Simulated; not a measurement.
# W: properties of a relaxed candidate, part 4 of 4

The task, for W: compute bands, density of states and charges, see how the gap depends on the level of theory and measure the bulk modulus from energies at several volumes.

DFT PBE, scalar-relativistic, plane waves, PAW. Earlier steps stand in the parts before.

### 15 The cell scaled to 1.10 of its volume

File input.yaml:

```yaml
crystal:
  lattice:
    - [0.0, 2.3240106421, 2.323821527]
    - [1.6432221194, 0.0, 2.323821527]
    - [1.6432221194, 2.3240106421, 0.0]
  atoms:
    - { symbol: W, position: [0.0, 0.0, 0.0] }
basis:
  ecutwfc: 420
kpoints:
  mp_grid: { grid: [24, 24, 24] }
hamiltonian:
  xc: pbe
scf:
  occupations: { method: gaussian, width: 0.1 }
output:
  forces: true
  stress: true
  eigenvalues: true
  write_density: true
  write_potential: true
  elf: true
  volumetric_format: npy
relax:
  adjacent_minimum: "off"
  f_tol: 0.01
  max_steps: 30
  cell: { stress_tol: 0.1, fix: [volume] }
```

Command:

```console
> dft run input.yaml --threads 1 --pin off --max-ram 2560MiB --backend cpu --events-out ev --progress --plain --runs-dir out
```

The program printed:

```text
Warning: RAYON_NUM_THREADS=1 ignored (pool sized by the plan → 1); use --threads N
Engine: dft, aarch64-unknown-linux-gnu
Pseudopotentials: kind: paw
Pseudopotential: W, paw, valence charge 14, recommended cutoff 420 eV (normal), W.paw
Functional definition: PBE
  parameter kappa = 0.804
  parameter beta = 0.06672455060314922
  exchange = pbe_x(kappa = kappa, mu = beta*pi^2/3)
  correlation = pbe_c(beta = beta)
Crystal: 1 atoms, lattice volume = 17.749 Å³
Basis set: ecut = 420 eV, 369 PW (Γ), exchange–correlation on 48×40×40 points (8 copies of the dense FFT grid, shifted against one another)
Bands: 11, of which v1, the nominal top of the filled ones, is band 7 counted from 1 (6 counted from 0)
Symmetry: 8 space group operations
Space group: Fmmm (ITA 69), of the structure as read, at distance tolerance 2.6e-5 Å
k-points: 1963 of 13824
Non-local potential: W, projectors of the file, l = 0: 3, l = 1: 2, l = 2: 2, l = 3: 1
PAW form: soft (Blöchl's): semilocal exchange-correlation on the pseudo side does not see the compensation charge
PAW one-centre angular grid: W, 590 points (default); XC on 64 Gauss nodes
Initial density: superposition of atomic densities (neutral atoms: chi_scale 0, normalization atom), corrected by the library's trained network
Initial wavefunctions: pseudopotential atomic-orbital guess
Functional: x = pbe(κ = 0.804, μ = 0.2195149727645171), c = pbe(β = 0.06672455060314922)
SCF iter   1: F=—  HF=-10384.696257 eV  |F-HF|=—  |Δ(HF+E_count)|=         —  Δρ=1.40e-3  dr2=8.74e-5  ethr=1.77e-3  ⟨swp⟩=5.0  Hψ=113249  notcnv=0
preconditioner: auto → none  [metal: Δε(μ)=0.025 eV  Ē_g=8.022 eV  σ=0.100 eV  W_gap=0.14  n_scr=0 (ndim 8)  ℏωp=21.6 eV  f_vac=0.000  D(μ)=0.36/eV (n_scr^D=0)]
SCF iter   2: F=—  HF=-10384.696227 eV  |F-HF|=—  |Δ(HF+E_count)|=   2.94e-5  Δρ=7.73e-4  dr2=3.01e-5  ethr=6.24e-7  ⟨swp⟩=2.2  Hψ=49869  notcnv=0
SCF iter   3: F=—  HF=-10384.696267 eV  |F-HF|=—  |Δ(HF+E_count)|=   3.96e-5  Δρ=2.69e-4  dr2=1.14e-5  ethr=2.15e-7  ⟨swp⟩=2.0  Hψ=33354  notcnv=0
SCF iter   4: F=—  HF=-10384.696262 eV  |F-HF|=—  |Δ(HF+E_count)|=   5.02e-6  Δρ=8.45e-5  dr2=8.96e-7  ethr=8.11e-8  ⟨swp⟩=3.0  Hψ=34710  notcnv=0
iter 5 did not close the SCF: its close was put off for the readings that it lacked (scf_convergence_deferred on its scf_iter line)
SCF iter   5: F=-10384.696261 eV  HF=-10384.696262 eV  |F-HF|=6.52e-8  |Δ(HF+E_count)|=   3.80e-7  Δρ=2.88e-5  dr2=8.43e-8  ethr=6.40e-9  ⟨swp⟩=3.0  Hψ=35438  notcnv=0
SCF iter   6: F=-10384.696261 eV  HF=-10384.696261 eV  |F-HF|=2.36e-11  |Δ(HF+E_count)|=   3.74e-8  Δρ=5.86e-7  dr2=3.75e-11  ethr=6.02e-10  ⟨swp⟩=6.0  Hψ=119737  notcnv=0
SCF 1 converged in 6 iterations: F = -10384.696261 eV  dr2 = 3.75e-11
relax step   1: F+E_penalty+E_count = -10384.69626147 eV  Δ(F+E_penalty+E_count) = +0.000e0 eV  max|allowed force component| = 0.000e0 eV/Å  Δτ_max = 0.0000 Å  P = -23.655 GPa  Ω = 17.749 Å³  fix = [volume]  reactions: volume -23.655 GPa  (6 SCF iters, accepted)
Initial density: handed on by an earlier stage of this run
Initial wavefunctions: pseudopotential atomic-orbital guess (no wavefunctions were taken with the density)
iter 1 solved again at ethr=2.85e-8 eV; its pass at ethr=3.10e-3 eV (dr2=3.98e-6 eV) is discarded
SCF iter   1: F=—  HF=-10384.696262 eV  |F-HF|=—  |Δ(HF+E_count)|=         —  Δρ=5.37e-7  dr2=3.95e-11  ethr=2.85e-8  ⟨swp⟩=3.1  Hψ=177110  notcnv=0
eigensolver tolerance schedule: the retry pair's looser diagonalisation over-reported the residual by 100942.22 of it (diagonalisation noise at 12.63 of the residual, at the tolerance the schedule requests for it); recorded, not acted on — ethr = c·dr2/N_el stays at c = 1.0e-1
preconditioner: auto → none  [metal: Δε(μ)=0.025 eV  Ē_g=8.023 eV  σ=0.100 eV  W_gap=0.14  n_scr=0 (ndim 8)  ℏωp=21.6 eV  f_vac=0.000  D(μ)=0.36/eV (n_scr^D=0)]
SCF iter   2: F=—  HF=-10384.696261 eV  |F-HF|=—  |Δ(HF+E_count)|=   1.02e-6  Δρ=2.70e-7  dr2=4.00e-12  ethr=1.00e-12  ⟨swp⟩=9.0  Hψ=126376  notcnv=0
SCF iter   3: F=-10384.696261 eV  HF=-10384.696261 eV  |F-HF|=3.64e-12  |Δ(HF+E_count)|=  3.64e-12  Δρ=1.14e-7  dr2=7.07e-13  ethr=1.00e-12  ⟨swp⟩=3.0  Hψ=76507  notcnv=0
SCF 2 converged in 3 iterations: F = -10384.696261 eV  dr2 = 7.07e-13
relax step   2: F+E_penalty+E_count = -10384.69626147 eV  Δ(F+E_penalty+E_count) = -9.095e-12 eV  max|allowed force component| = 0.000e0 eV/Å  Δτ_max = 0.0000 Å  P = -23.655 GPa  Ω = 17.749 Å³  fix = [volume]  reactions: volume -23.655 GPa  stress off target by 1.06e-2 GPa on what of the cell is left free  SCF on the basis re-selected at this cell (its energy is not comparable with the rows above)  (3 SCF iters)
basis re-selected at this cell: Δ(F+E_penalty+E_count) = -9.095e-12 eV, ΔP = -0.000 GPa vs the last step (what re-selecting the basis moved, of the pressure what is left beyond the Pulay correction that the steps carried, after the strain that the cell walked since its last selection, with what the two solves' SCF thresholds leave and, on support functions, any second-order correction that the steps lacked; it is no measure of the basis error at this ecutwfc). This SCF's stress stands 1.06e-2 GPa from its target on what of the cell is left free (relax.cell.stress_tol is 1.00e-1 GPa) and its largest allowed force component is 0.00e0 eV/Å (relax.f_tol is 1.00e-2 eV/Å): within both
SCF converged after 3 iterations
Free energy (F): -10384.696261 eV
Harris-Foulkes:  -10384.696261 eV  (|F-HF|=3.64e-12)
Internal energy: -10384.694464 eV  (E = F + TS)
E sigma→0 (E₀):  -10384.695363 eV
Entropy (-TS):   -0.001798 eV (-1.798 meV/atom)
Fermi energy:    19.893050 eV
--- Per-component energies (eV) ---
  E_band       = -118.966238
  E_kinetic    = 445.061509
  E_local      = -676.657443  (includes V_loc(G=0)·N_el)
  E_nonlocal   = -0.051426
  E_hartree    = 236.837166
  E_xc         = -265.224306
  E_vxc        = -236.511632  (∫ρ·V_xc dr)
  E_paw        = -8562.032599  (= ΣΔE_a)
  E_vpaw       = -124.481516  (= ΣTr[D̂ρ^β])
  E_aug_tail   = -0.000060  (compensation charges beyond the density's cutoff)
  E_ewald      = -1562.627304
  E_smearing   = -0.001798  (= −TS)
  E_closure    = -0.000000  (closes the sum)
  Σ components = -10384.696261   (vs F -10384.696261, Δ=0.00e0)
--- Forces (eV/Å), atoms counted from 1 ---
  atom   1  W     -0.00000000    -0.00000000     0.00000000
  max |Σ_I F_I| component: 2.37e-30 eV/Å
--- Stress (GPa, compression-positive) ---
      -23.651414       0.000000       0.000000
        0.000000     -23.665692      -0.000000
        0.000000      -0.000000     -23.648077
  P = ⅓ Tr σ = -23.6551 GPa (-236.551 kbar)
--- Band table (eV; the first three rows and the last of 1963) ---
  k-point 0: bands = ["-54.3981", "-18.1377", "-18.1376", "-18.1375", "10.8750", "18.8016", "18.8020", "18.8029", "21.8542", "21.8545", "34.1033"]
  k-point 1: bands = ["-54.3968", "-18.1535", "-18.1427", "-18.1375", "10.9490", "18.7588", "18.7938", "18.8722", "21.7859", "21.8555", "34.1643"]
  k-point 2: bands = ["-54.3927", "-18.2001", "-18.1577", "-18.1376", "11.1671", "18.6345", "18.7606", "19.0812", "21.6124", "21.8607", "34.3255"]
  k-point 1962: bands = ["-54.3172", "-19.0207", "-18.4311", "-18.1396", "14.2932", "16.8022", "20.2440", "21.6940", "22.5420", "25.0665", "29.2298"]
--- Relaxed structure (1 steps of the walk, 1 accepted, 1 SCFs on fresh bases) ---
  F+E_penalty+E_count = -10384.69626147 eV   max|allowed force component| = 0.000e0 eV/Å   (the final SCF, on the basis selected at the relaxed cell)
  cell:  # Å, volume = 17.7487 Å³
    - [0.0, 2.3240106421, 2.323821527]
    - [1.6432221194, 0.0, 2.323821527]
    - [1.6432221194, 2.3240106421, 0.0]
  atoms:
    - { symbol: W, position: [0.0, 0.0, 0.0] }
```

Wall time 1.7 min (1 thread of Arm Neoverse N1, shared host); peak memory 0.72 GiB.

The steps of the relaxation:

| step | energy from step 1 (eV/cell) | largest force component (eV/Å) | pressure (GPa) | volume (Å³) |
| --- | --- | --- | --- | --- |
| 1 | 0.0000 | 0.0000 | -23.66 | 17.75 |
| 2 | 0.0000 | 0.0000 | -23.66 | 17.75 |

Step 1 is the start. Step 2 repeats the geometry before it on a plane-wave basis chosen anew for that cell, so its energy need not be comparable with the rows above.

Lengths and angles in the start's conventional setting:

|  | before | after | change |
| --- | --- | --- | --- |
| a (Å) | 3.286 | 3.286 | 0.0 % |
| b (Å) | 3.287 | 3.287 | 0.0 % |
| c (Å) | 3.287 | 3.287 | 0.0 % |
| volume (Å³/atom) | 17.75 | 17.75 | 0.0 % |
| shortest distance (Å) | 2.846 | 2.846 | 0.0 % |
| space group (0.01 Å) | Im-3m | Im-3m | same |

The maps below are laid out on this run's own conventional cell (a, b, c = 3.286, 3.287, 3.287 Å).

Density in a lattice plane of the grid's cell (edges 3.29 and 3.29 Å, at 0.000 of the third edge), which holds W.

Ten even steps from ' ' (0.23 e/Å³) to '@' (5.20 e/Å³):
```
%%@@@@@@##==::                      ::==##@@@@@@
@@@@@@%%**--..                      ..--**%%@@@@
%%%%##**==::..                      ..::==**##%%
++++==--::..                          ..::--==++
::::::....                              ....::::
                                                
                                                
                                                
                                                
                                                
                                                
                                                
                                                
                                                
::::::....                              ....::::
++++==--::..                          ..::--==++
%%%%##**==::..                      ..::==**##%%
@@@@@@%%**--..                      ..--**%%@@@@
%%@@@@@@##==::                      ::==##@@@@@@
**%%@@@@##==::..                  ..::==##@@@@%%
```
Columns run along the first of these edges and rows up along the second, over one cell in 24 and 20 even steps from the bottom left corner. Atoms in the plane (fractional): W at (0.00, 0.00).

ELF in the same plane.

Ten even steps from '0' (0.00) to '9' (0.70):
```
125898531234543213589852
678997522345654322579987
999986432356665323468999
888764333456765433346788
555443345567776554334455
222233455667776655433222
122234566666666666543222
233445666666666666654433
445566676665556667666554
556667776665556667776665
445566676665556667666554
233445666666666666654433
122234566666666666543222
222233455667776655433222
555443345567776554334455
888764333456765433346788
999986432356665323468999
678997522345654322579987
125898531234543213589852
014798531234543213589741
```
Columns run along the first of these edges and rows up along the second, over one cell in 24 and 20 even steps from the bottom left corner. Atoms in the plane (fractional): W at (0.00, 0.00).

Both are smooth fields of the valence electrons: close to the nuclei they are not physical.

Maxima of ELF outside the ion cores: 0.51 between the atoms, 1.8 Å from W.

### 16 Changing settings: ecutwfc 400 eV, hubbard.sites [{species: W, l: d, u_eff: 2.0}], hubbard.double_counting fll

input.yaml: that of step 15 with these lines changed.

```diff
@@ -8,3 +8,3 @@
 basis:
-  ecutwfc: 420
+  ecutwfc: "400 eV"
 kpoints:
@@ -13,2 +13,3 @@
   xc: pbe
+  hubbard: { sites: [{ species: W, l: d, u_eff: 2.0 }], double_counting: fll }
 scf:
@@ -17,8 +18,4 @@
   forces: true
+  eigenvalues: true
   stress: true
-  eigenvalues: true
-  write_density: true
-  write_potential: true
-  elf: true
-  volumetric_format: npy
 relax:
```

Command:

```console
> dft run input.yaml --threads 1 --pin off --max-ram 2560MiB --backend cpu --events-out ev --progress --plain --runs-dir out
```

The program printed:

```text
Warning: basis.ecutwfc = 400 eV is below the records' recommended 420 eV, and the density's cutoff is lower with it unless basis.ecutrho_ratio is high enough to keep the records' density cutoff: compare with a run at a higher cutoff
Warning: RAYON_NUM_THREADS=1 ignored (pool sized by the plan → 1); use --threads N
W: projections on atomic orbitals take those of the free atom [Kr 4d10 4f14] 5s2 5p6 5d4 6s2, of charge +0.00 (hamiltonian.pseudopotentials.projection_atoms); the dataset's partial waves leave at most 6.5e-5 of an orbital's norm unspanned inside its sphere
[... 8 set-up lines as earlier in the session ...]
Crystal: 1 atoms, lattice volume = 17.749 Å³
Basis set: ecut = 400 eV, 321 PW (Γ), exchange–correlation on 48×40×40 points (8 copies of the dense FFT grid, shifted against one another)
Bands: 11, of which v1, the nominal top of the filled ones, is band 7 counted from 1 (6 counted from 0)
[... 2 set-up lines as earlier in the session ...]
k-points: 1963 of 13824
[... 3 set-up lines as earlier in the session ...]
Initial density: superposition of atomic densities (chi_scale 0.1, normalization cell)
[... 2 set-up lines as earlier in the session ...]
SCF iter   1: F=—  HF=-10382.340244 eV  |F-HF|=—  |Δ(HF+E_count)|=         —  Δρ=6.42e-2  dr2=6.63e-1  ethr=3.10e-3  ⟨swp⟩=5.1  Hψ=112683  notcnv=0
preconditioner: auto → none  [metal: Δε(μ)=0.014 eV  Ē_g=8.216 eV  σ=0.100 eV  W_gap=0.08  n_scr=0 (ndim 8)  ℏωp=21.6 eV  f_vac=0.000  D(μ)=0.41/eV (n_scr^D=0)]
SCF iter   2: F=—  HF=-10382.214250 eV  |F-HF|=—  |Δ(HF+E_count)|=   1.26e-1  Δρ=2.51e-2  dr2=4.17e-2  ethr=3.10e-3  ⟨swp⟩=2.8  Hψ=55512  notcnv=0  defer=85
SCF iter   3: F=—  HF=-10382.256771 eV  |F-HF|=—  |Δ(HF+E_count)|=   4.25e-2  Δρ=8.58e-3  dr2=4.15e-3  ethr=2.98e-4  ⟨swp⟩=1.6  Hψ=23537  notcnv=0  defer=85
SCF iter   4: F=—  HF=-10382.264130 eV  |F-HF|=—  |Δ(HF+E_count)|=   7.36e-3  Δρ=6.93e-4  dr2=3.13e-5  ethr=2.96e-5  ⟨swp⟩=1.0  Hψ=21862  notcnv=0  defer=85
SCF iter   5: F=—  HF=-10382.264181 eV  |F-HF|=—  |Δ(HF+E_count)|=   5.10e-5  Δρ=4.45e-5  dr2=1.64e-7  ethr=2.24e-7  ⟨swp⟩=2.0  Hψ=32694  notcnv=0  defer=85
SCF iter   6: F=-10382.264181 eV  HF=-10382.264181 eV  |F-HF|=1.96e-9  |Δ(HF+E_count)|=   2.54e-7  Δρ=5.00e-6  dr2=3.19e-9  ethr=7.14e-10  ⟨swp⟩=5.3  Hψ=92324  notcnv=0
SCF 1 converged in 6 iterations: F = -10382.264181 eV  dr2 = 3.19e-9
relax step   1: F+E_penalty+E_count = -10382.26418139 eV  Δ(F+E_penalty+E_count) = +0.000e0 eV  max|allowed force component| = 0.000e0 eV/Å  Δτ_max = 0.0000 Å  P = -22.485 GPa  Ω = 17.749 Å³  fix = [volume]  reactions: volume -22.485 GPa  (6 SCF iters, dr2 threshold 1.00e-7 eV, accepted)
[... 2 set-up lines as earlier in the session ...]
iter 1 solved again at ethr=2.91e-8 eV; its pass at ethr=3.10e-3 eV (dr2=4.08e-6 eV) is discarded
SCF iter   1: F=—  HF=-10382.264182 eV  |F-HF|=—  |Δ(HF+E_count)|=         —  Δρ=5.18e-6  dr2=3.33e-9  ethr=2.91e-8  ⟨swp⟩=3.0  Hψ=176385  notcnv=0
preconditioner: auto → none  [metal: Δε(μ)=0.014 eV  Ē_g=8.065 eV  σ=0.100 eV  W_gap=0.08  n_scr=0 (ndim 8)  ℏωp=21.6 eV  f_vac=0.000  D(μ)=0.36/eV (n_scr^D=0)]
SCF iter   2: F=—  HF=-10382.264181 eV  |F-HF|=—  |Δ(HF+E_count)|=   3.57e-7  Δρ=1.76e-6  dr2=1.49e-10  ethr=2.38e-11  ⟨swp⟩=2.4  Hψ=35846  notcnv=0
SCF iter   3: F=-10382.264181 eV  HF=-10382.264181 eV  |F-HF|=3.64e-12  |Δ(HF+E_count)|=  1.82e-12  Δρ=5.99e-7  dr2=1.41e-11  ethr=1.00e-12  ⟨swp⟩=5.5  Hψ=85291  notcnv=0
SCF 2 converged in 3 iterations: F = -10382.264181 eV  dr2 = 1.41e-11
relax step   2: F+E_penalty+E_count = -10382.26418139 eV  Δ(F+E_penalty+E_count) = -8.877e-10 eV  max|allowed force component| = 0.000e0 eV/Å  Δτ_max = 0.0000 Å  P = -22.485 GPa  Ω = 17.749 Å³  fix = [volume]  reactions: volume -22.485 GPa  stress off target by 1.13e-2 GPa on what of the cell is left free  SCF on the basis re-selected at this cell (its energy is not comparable with the rows above)  (3 SCF iters)
basis re-selected at this cell: Δ(F+E_penalty+E_count) = -8.877e-10 eV, ΔP = -0.000 GPa vs the last step (what re-selecting the basis moved, of the pressure what is left beyond the Pulay correction that the steps carried, after the strain that the cell walked since its last selection, with what the two solves' SCF thresholds leave and, on support functions, any second-order correction that the steps lacked; it is no measure of the basis error at this ecutwfc). This SCF's stress stands 1.13e-2 GPa from its target on what of the cell is left free (relax.cell.stress_tol is 1.00e-1 GPa) and its largest allowed force component is 0.00e0 eV/Å (relax.f_tol is 1.00e-2 eV/Å): within both
SCF converged after 3 iterations
Free energy (F): -10382.264181 eV
Harris-Foulkes:  -10382.264181 eV  (|F-HF|=3.64e-12)
Internal energy: -10382.262365 eV  (E = F + TS)
E sigma→0 (E₀):  -10382.263273 eV
Entropy (-TS):   -0.001816 eV (-1.816 meV/atom)
Fermi energy:    19.864768 eV
--- Per-component energies (eV) ---
  E_band       = -118.994309
  E_kinetic    = 445.129939
  E_local      = -676.688312  (includes V_loc(G=0)·N_el)
  E_nonlocal   = -0.095487
  E_hartree    = 236.894001
  E_xc         = -265.259668
  E_vxc        = -236.552558  (∫ρ·V_xc dr)
  E_hubbard    = 2.417040  (on-site DFT+U / exact-exchange correction)
  E_vhub       = -0.097486  (the Hubbard potential's part of the band-sum identity)
  E_paw        = -8562.032479  (= ΣΔE_a)
  E_vpaw       = -124.478336  (= ΣTr[D̂ρ^β])
  E_aug_tail   = -0.000093  (compensation charges beyond the density's cutoff)
  E_ewald      = -1562.627304
  E_smearing   = -0.001816  (= −TS)
  E_closure    = -0.000000  (closes the sum)
  Σ components = -10382.264181   (vs F -10382.264181, Δ=0.00e0)
--- Forces (eV/Å), atoms counted from 1 ---
  atom   1  W     -0.00000000     0.00000000     0.00000000
  max |Σ_I F_I| component: 2.96e-30 eV/Å
--- Stress (GPa, compression-positive) ---
      -22.481721       0.000000       0.000000
        0.000000     -22.496681      -0.000000
        0.000000      -0.000000     -22.477850
  P = ⅓ Tr σ = -22.4854 GPa (-224.854 kbar)
--- Band table (eV; the first three rows and the last of 1963) ---
  k-point 0: bands = ["-54.3934", "-18.1329", "-18.1328", "-18.1327", "10.8756", "18.6738", "18.6742", "18.6751", "22.0916", "22.0920", "34.1030"]
  k-point 1: bands = ["-54.3920", "-18.1488", "-18.1380", "-18.1329", "10.9496", "18.6310", "18.6661", "18.7445", "22.0229", "22.0928", "34.1639"]
  k-point 2: bands = ["-54.3880", "-18.1955", "-18.1531", "-18.1330", "11.1677", "18.5066", "18.6351", "18.9535", "21.8467", "22.0977", "34.3254"]
  k-point 1962: bands = ["-54.3148", "-19.0161", "-18.4264", "-18.1349", "14.2816", "16.6733", "20.2428", "21.8382", "22.7808", "24.9390", "29.2131"]
Occupation matrices written to <dir>
--- Relaxed structure (1 steps of the walk, 1 accepted, 1 SCFs on fresh bases) ---
  F+E_penalty+E_count = -10382.26418139 eV   max|allowed force component| = 0.000e0 eV/Å   (the final SCF, on the basis selected at the relaxed cell)
  cell:  # Å, volume = 17.7487 Å³
    - [0.0, 2.3240106421, 2.323821527]
    - [1.6432221194, 0.0, 2.323821527]
    - [1.6432221194, 2.3240106421, 0.0]
  atoms:
    - { symbol: W, position: [0.0, 0.0, 0.0] }
```

It took 2.5 min on 1 thread of Arm Neoverse N1, shared host; peak memory 0.77 GiB.

| run | ending | energy change | pressure (GPa) | gap (eV) | force (eV/Å) | cycles | time |
| --- | --- | --- | --- | --- | --- | --- | --- |
| step 15 | converged | 0 | -23.7 | 0.00 | 0.00 | - | 1.7 min |
| variant | converged | +2.43 eV/atom (Hubbard term changed: no physical gain or loss) | -22.5 | 0.00 | 0.00 | - | 2.5 min |

Changing the cutoff, Hubbard U and double counting of the Hubbard term moves the energy by +2.43 eV/atom, and the pressure goes from -23.7 to -22.5 GPa. The U term adds an energy of its own, so the shift says nothing about which run is better. The log warns that the cutoff is under what these potentials recommend, so the shift holds truncation error.

### 17 Equation of state

| volume (Å³/atom) | energy above the lowest point (meV/atom) | pressure (GPa) | gap on the mesh (eV) |
| --- | --- | --- | --- |
| 14.683 | 144.9 | 34.65 | 0.00 |
| 15.167 | 61.0 | 21.27 | 0.00 |
| 15.651 | 14.5 | 9.83 | 0.00 |
| 16.135 | 0.0 | 0.01 | 0.00 |
| 16.619 | 13.0 | -8.42 | 0.00 |
| 17.103 | 49.6 | -15.64 | 0.00 |
| 17.749 | 129.3 | -23.66 | 0.00 |

### 18 What came out

The summary covers parts 1 to 4.

| quantity | value |
| --- | --- |
| gap | none (metal) |
| states at the Fermi level | 0.40 per eV per cell |
| Bader charges | W +0.00 e |
| gap (r2SCAN) | none (metal) |
| states at the Fermi level (r2SCAN) | 0.36 per eV per cell |
| Bader charges (r2SCAN) | W +0.00 e |
| equilibrium volume of the fit | 16.14 Å³/atom |
| bulk modulus | 302 GPa |
| its pressure derivative | 4.1 |

Bands cross the Fermi level: a metal at this level of theory. Of the projected weight within 0.25 eV of the Fermi level, the largest part is W 5d (95 %). All levels find a metal. At this fixed cell r2SCAN gives -4.4 GPa, so it would relax to a smaller volume. The fit puts the minimum at 16.14 Å³/atom with B = 302 GPa and B' = 4.1. These runs have no spin-orbit coupling; with W it would split and shift bands.
